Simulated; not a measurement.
# AlCl₃F₃P: single points with varied inputs

How do the results and run time of AlCl₃F₃P respond when the settings are drawn wide?

The runs use an electronic-structure code, Gaussian basis; the settings change from run to run.

## (1) The relaxed structure

The structure was relaxed beforehand with PBE0-D4 in a triple-zeta def2 set.

SMILES `F[P+](F)(F)[Al-]([Cl])([Cl])[Cl]`, 8 atoms, charge 0, spin multiplicity 1.

Atoms are counted from 1 here; the program's logs count them from 0.

Bond lengths: F1–P2 1.542 Å, P2–F3 1.542 Å, P2–F4 1.542 Å, P2–Al5 2.518 Å, Al5–Cl6 2.095 Å, Al5–Cl7 2.095 Å, Al5–Cl8 2.095 Å. Angles: F1–P2–F3 100.7°, F1–P2–F4 100.7°, F1–P2–Al5 117.2°, F3–P2–F4 100.7°, F3–P2–Al5 117.3°, F4–P2–Al5 117.2°, P2–Al5–Cl6 97.0°, P2–Al5–Cl7 97.0°, P2–Al5–Cl8 97.0°, Cl6–Al5–Cl7 118.5°, Cl6–Al5–Cl8 118.5°, Cl7–Al5–Cl8 118.5°.

## (2) B97/cc-pVDZ

Options: a point charge of -1.00 e beside it.

File in.yaml:

```yaml
crystal:
  periodic: [false, false, false]
  atoms:
    - {symbol: F, position_ang: [1.038974, -1.138668, 1.650254]}
    - {symbol: P, position_ang: [0.838402, -0.668428, 0.195844]}
    - {symbol: F, position_ang: [0.852945, -2.019248, -0.547019]}
    - {symbol: F, position_ang: [2.250547, -0.144965, -0.133653]}
    - {symbol: Al, position_ang: [-1.098115, 0.875584, -0.257144]}
    - {symbol: Cl, position_ang: [-0.491143, 2.424660, 1.015404]}
    - {symbol: Cl, position_ang: [-0.779640, 1.089118, -2.316293]}
    - {symbol: Cl, position_ang: [-2.611960, -0.418052, 0.392597]}
basis:
  gaussian: {orbitals: cc-pVDZ, point_charges: [{charge: -1.00, position_ang: [5.107, 0.076, -0.364]}]}
hamiltonian: {xc: {name: B97}}
output: {forces: true}
```

Launch:

```
$ dft run in.yaml --threads 4 --pin off --events-out ev --progress --plain --max-ram 11315MiB
```

What it wrote (excerpt; [...] marks lines left out):

```text
Functional definition: B97
  name "B97"
  cite "Becke, J. Chem. Phys. 107, 8554 (1997) doi:10.1063/1.475007"
[...]
      + integral(e_c_pw_opposite_spin*poly(b97_u_opposite, cos0, cos1, cos2))
1343 factors; integrals over basis functions are off by at most 3.7e-4 eV
[...]
mean field -61603.05728832 eV, -2263.8705992938 hartree, gradient 4.1e-5 eV, S^2 0.000000; 0 other end points of the search recorded, 0 dependent functions left out
[...]
reference -61603.05731057 eV, -2263.8706001113 hartree; 53, 53 occupied and 79, 79 virtual orbitals, 1343 factors
Total energy: -61603.05731057 eV, -2263.8706001113 hartree
Atom 0 at     1.038974    -1.138668     1.650254 Å, force     0.069817    -0.813122     2.525334 eV/Å
Atom 1 at     0.838402    -0.668428     0.195844 Å, force    -0.725239     2.414053    -0.879641 eV/Å
Atom 2 at     0.852945    -2.019248    -0.547019 Å, force    -0.246963    -2.340603    -1.262589 eV/Å
Atom 3 at     2.250547    -0.144965    -0.133653 Å, force     1.290232     0.741706    -0.410094 eV/Å
Atom 4 at    -1.098115     0.875584    -0.257144 Å, force     0.643653    -0.274133     0.064703 eV/Å
Atom 5 at    -0.491143     2.424660     1.015404 Å, force     0.050387     0.654979     0.464218 eV/Å
Atom 6 at    -0.779640     1.089118    -2.316293 Å, force    -0.055499     0.151928    -0.797147 eV/Å
Atom 7 at    -2.611960    -0.418052     0.392597 Å, force    -0.821667    -0.477856     0.260986 eV/Å
Dipole moment:     0.799848    -0.371072     0.085789 e Å
```

Wall time 11 s (4 threads of Intel Xeon at 2.50GHz, shared host); peak memory 0.52 GiB.

Largest force 2.671 eV/Å, dipole 4.26 D.

## (3) CAM-B3LYP/def2-TZVPD

This run has charge +1, multiplicity 2, restricted open-shell orbitals, density fitting with def2-universal-jkfit, D4 dispersion.

in.yaml: that of step 2 with these lines changed.

```diff
@@ -12,4 +12,6 @@
 basis:
-  gaussian: {orbitals: cc-pVDZ, point_charges: [{charge: -1.00, position_ang: [5.107, 0.076, -0.364]}]}
-hamiltonian: {xc: {name: B97}}
+  gaussian: {orbitals: def2-TZVPD, fitting: {mean_field: def2-universal-jkfit}}
+total_charge: 1
+magnetization: {spin_polarized: false, initial_magnetization: 1}
+hamiltonian: {xc: {name: CAM-B3LYP}, dispersion: d4}
 output: {forces: true}
```

The command is unchanged.

What it wrote (excerpt; [...] marks lines left out):

```text
Functional definition: CAM-B3LYP
  name "CAM-B3LYP"
  cite "Yanai, Tew & Handy, Chem. Phys. Lett. 393, 51 (2004) doi:10.1016/j.cplett.2004.06.011"
  cite "Iikura, Tsuneda, Yanai & Hirao, J. Chem. Phys. 115, 3540 (2001) doi:10.1063/1.1383587"
  cite "Becke, Phys. Rev. A 38, 3098 (1988) doi:10.1103/PhysRevA.38.3098"
  cite "Lee, Yang & Parr, Phys. Rev. B 37, 785 (1988) doi:10.1103/PhysRevB.37.785"
  cite "Vosko, Wilk & Nusair, Can. J. Phys. 58, 1200 (1980) doi:10.1139/p80-159"
[...]
  # Exact exchange under (alpha + beta erf(omega r))/r, Becke's under what is left of 1/r.
[...]
871 factors; integrals over basis functions are off by at most 1.6e0 eV
871 factors; integrals over basis functions are off by at most 2.7e-4 eV
[...]
mean field -61607.42474743 eV, -2264.0311004556 hartree, gradient 2.7e-6 eV, S^2 0.750000; 7 other end points of the search recorded, 0 dependent functions left out
[...]
reference -61607.42492943 eV, -2264.0311071442 hartree; 53, 52 occupied and 291, 292 virtual orbitals, 871 factors
Total energy: -61607.73063934 eV, -2264.0423417761 hartree
Atom 0 at     1.038974    -1.138668     1.650254 Å, force    -0.325903     0.328193    -0.387687 eV/Å
Atom 1 at     0.838402    -0.668428     0.195844 Å, force     1.310354    -1.044407     0.305383 eV/Å
Atom 2 at     0.852945    -2.019248    -0.547019 Å, force    -0.285744     0.524314     0.099119 eV/Å
Atom 3 at     2.250547    -0.144965    -0.133653 Å, force    -0.594927     0.109324     0.007080 eV/Å
Atom 4 at    -1.098115     0.875584    -0.257144 Å, force     0.485326    -0.386851     0.113392 eV/Å
Atom 5 at    -0.491143     2.424660     1.015404 Å, force    -0.206617     0.139101    -0.062410 eV/Å
Atom 6 at    -0.779640     1.089118    -2.316293 Å, force    -0.202397     0.155529    -0.020354 eV/Å
Atom 7 at    -2.611960    -0.418052     0.392597 Å, force    -0.180092     0.174797    -0.054524 eV/Å
Dipole moment:    -0.360151     0.287210    -0.084574 e Å
```

It took 3.7 min on 4 threads of Intel Xeon at 2.50GHz, shared host; peak memory 2.1 GiB.

Largest force 1.703 eV/Å.

## (4) wB97/def2-SVP

in.yaml: that of step 3 with these lines changed.

```diff
@@ -12,6 +12,4 @@
 basis:
-  gaussian: {orbitals: def2-TZVPD, fitting: {mean_field: def2-universal-jkfit}}
-total_charge: 1
-magnetization: {spin_polarized: false, initial_magnetization: 1}
-hamiltonian: {xc: {name: CAM-B3LYP}, dispersion: d4}
+  gaussian: {orbitals: def2-SVP}
+hamiltonian: {xc: {name: wB97}}
 output: {forces: true}
```

The command is unchanged.

What it wrote (excerpt; [...] marks lines left out):

```text
Functional definition: wB97
  name "wB97"
  cite "Chai & Head-Gordon, J. Chem. Phys. 128, 084106 (2008) doi:10.1063/1.2834918"
  cite "Becke, J. Chem. Phys. 107, 8554 (1997) doi:10.1063/1.475007"
[...]
  # The coefficients of nought are those of the uniform gas.
[...]
      + integral(e_c_pw_opposite_spin*poly(b97_u_opposite, 1, cos1, cos2, cos3, cos4))
1429 factors; their error is unknown
404 factors; integrals over basis functions are off by at most 1.1e-5 eV
[...]
mean field -61587.85371065 eV, -2263.3118781196 hartree, gradient 1.9e-5 eV, S^2 0.000000; 0 other end points of the search recorded, 0 dependent functions left out
[...]
reference -61587.85370191 eV, -2263.3118777986 hartree; 53, 53 occupied and 79, 79 virtual orbitals, 1429 factors
Total energy: -61587.85370191 eV, -2263.3118777986 hartree
Atom 0 at     1.038974    -1.138668     1.650254 Å, force     0.148908    -0.409296     1.350229 eV/Å
Atom 1 at     0.838402    -0.668428     0.195844 Å, force    -1.402164     1.118598    -0.330236 eV/Å
Atom 2 at     0.852945    -2.019248    -0.547019 Å, force    -0.025791    -1.230946    -0.702466 eV/Å
Atom 3 at     2.250547    -0.144965    -0.133653 Å, force     1.280655     0.520503    -0.317064 eV/Å
Atom 4 at    -1.098115     0.875584    -0.257144 Å, force    -0.012307     0.009945    -0.002754 eV/Å
Atom 5 at    -0.491143     2.424660     1.015404 Å, force     0.016681     0.019966     0.022422 eV/Å
Atom 6 at    -0.779640     1.089118    -2.316293 Å, force     0.012321    -0.001986    -0.032412 eV/Å
Atom 7 at    -2.611960    -0.418052     0.392597 Å, force    -0.018303    -0.026785     0.012281 eV/Å
Dipole moment:     0.479107    -0.381944     0.111739 e Å
```

Wall time 10 s (4 threads of Intel Xeon at 2.50GHz, shared host); peak memory 0.36 GiB.

Largest force 1.824 eV/Å, dipole 2.99 D.

## (5) BHLYP/def2-mTZVP

Options: D4 dispersion.

in.yaml: that of step 4 with these lines changed.

```diff
@@ -12,4 +12,4 @@
 basis:
-  gaussian: {orbitals: def2-SVP}
-hamiltonian: {xc: {name: wB97}}
+  gaussian: {orbitals: def2-mTZVP}
+hamiltonian: {xc: {name: BHLYP}, dispersion: d4}
 output: {forces: true}
```

Launched as before.

What it wrote (excerpt; [...] marks lines left out):

```text
Functional definition: BHLYP
  name "BHLYP"
  cite "Becke, J. Chem. Phys. 98, 1372 (1993) doi:10.1063/1.464304"
  cite "Becke, Phys. Rev. A 38, 3098 (1988) doi:10.1103/PhysRevA.38.3098"
  cite "Lee, Yang & Parr, Phys. Rev. B 37, 785 (1988) doi:10.1103/PhysRevB.37.785"
[...]
1361 factors; integrals over basis functions are off by at most 1.2e-3 eV
[...]
mean field -61614.36724524 eV, -2264.2862325443 hartree, gradient 4.8e-5 eV, S^2 0.000000; 0 other end points of the search recorded, 0 dependent functions left out
[...]
reference -61614.36743845 eV, -2264.2862396448 hartree; 53, 53 occupied and 114, 114 virtual orbitals, 1361 factors
Total energy: -61614.86430554 eV, -2264.3044991734 hartree
Atom 0 at     1.038974    -1.138668     1.650254 Å, force     0.023974    -0.014851    -0.014880 eV/Å
Atom 1 at     0.838402    -0.668428     0.195844 Å, force     0.018879    -0.014886     0.003422 eV/Å
Atom 2 at     0.852945    -2.019248    -0.547019 Å, force     0.025645    -0.001192     0.017686 eV/Å
Atom 3 at     2.250547    -0.144965    -0.133653 Å, force     0.005794    -0.028210     0.011126 eV/Å
Atom 4 at    -1.098115     0.875584    -0.257144 Å, force    -0.051914     0.041522    -0.011980 eV/Å
Atom 5 at    -0.491143     2.424660     1.015404 Å, force    -0.020469    -0.016481    -0.023046 eV/Å
Atom 6 at    -0.779640     1.089118    -2.316293 Å, force    -0.015426     0.004859     0.030678 eV/Å
Atom 7 at    -2.611960    -0.418052     0.392597 Å, force     0.013517     0.029239    -0.013006 eV/Å
Dipole moment:     0.428276    -0.341414     0.099806 e Å
```

Run time: 12 s. Hardware: 4 threads of Intel Xeon at 2.50GHz, shared host; peak memory 0.51 GiB.

Largest force 0.068 eV/Å, dipole 2.67 D.

## (6) HF/aug-cc-pVTZ

Set apart from the defaults: coordinates scaled by 0.96, a grid of angular degree 47.

File in.yaml:

```yaml
crystal:
  periodic: [false, false, false]
  atoms:
    - {symbol: F, position_ang: [0.997415, -1.093122, 1.584244]}
    - {symbol: P, position_ang: [0.804866, -0.641691, 0.188010]}
    - {symbol: F, position_ang: [0.818827, -1.938479, -0.525138]}
    - {symbol: F, position_ang: [2.160525, -0.139166, -0.128306]}
    - {symbol: Al, position_ang: [-1.054190, 0.840560, -0.246858]}
    - {symbol: Cl, position_ang: [-0.471497, 2.327674, 0.974788]}
    - {symbol: Cl, position_ang: [-0.748454, 1.045554, -2.223641]}
    - {symbol: Cl, position_ang: [-2.507481, -0.401330, 0.376893]}
basis:
  gaussian: {orbitals: aug-cc-pVTZ, final_grid: {core_spheres: 20, valence_spheres: 16, degree: 47}}
hamiltonian: {xc: {name: HF}}
```

Launched as before.

What it wrote:

```text
Functional definition: HF
  name "HF"
  cite "Fock, Z. Phys. 61, 126 (1930) doi:10.1007/BF01340294"
  parent pbe
  exchange = exact_x
  correlation = 0
2810 factors; their error is unknown
mean field evaluation 1: about -61494.2620 eV, gradient 4.2e1 eV
mean field evaluation 2: about -61496.8067 eV, gradient 2.3e1 eV
mean field evaluation 4: about -61497.5603 eV, gradient 8.3e-1 eV
mean field evaluation 8: about -61498.1836 eV, gradient 6.2e-1 eV
mean field -61498.18386304 eV, -2260.0165720004 hartree, gradient 2.7e-5 eV, S^2 0.000000; 0 other end points of the search recorded, 0 dependent functions left out
reference -61498.18386304 eV, -2260.0165720004 hartree; 53, 53 occupied and 335, 335 virtual orbitals, 2810 factors
Total energy: -61498.18386304 eV, -2260.0165720004 hartree
```

Wall time 25 s (4 threads of Intel Xeon at 2.50GHz, shared host); peak memory 1.8 GiB.

(Continued in part 2 of 2.)
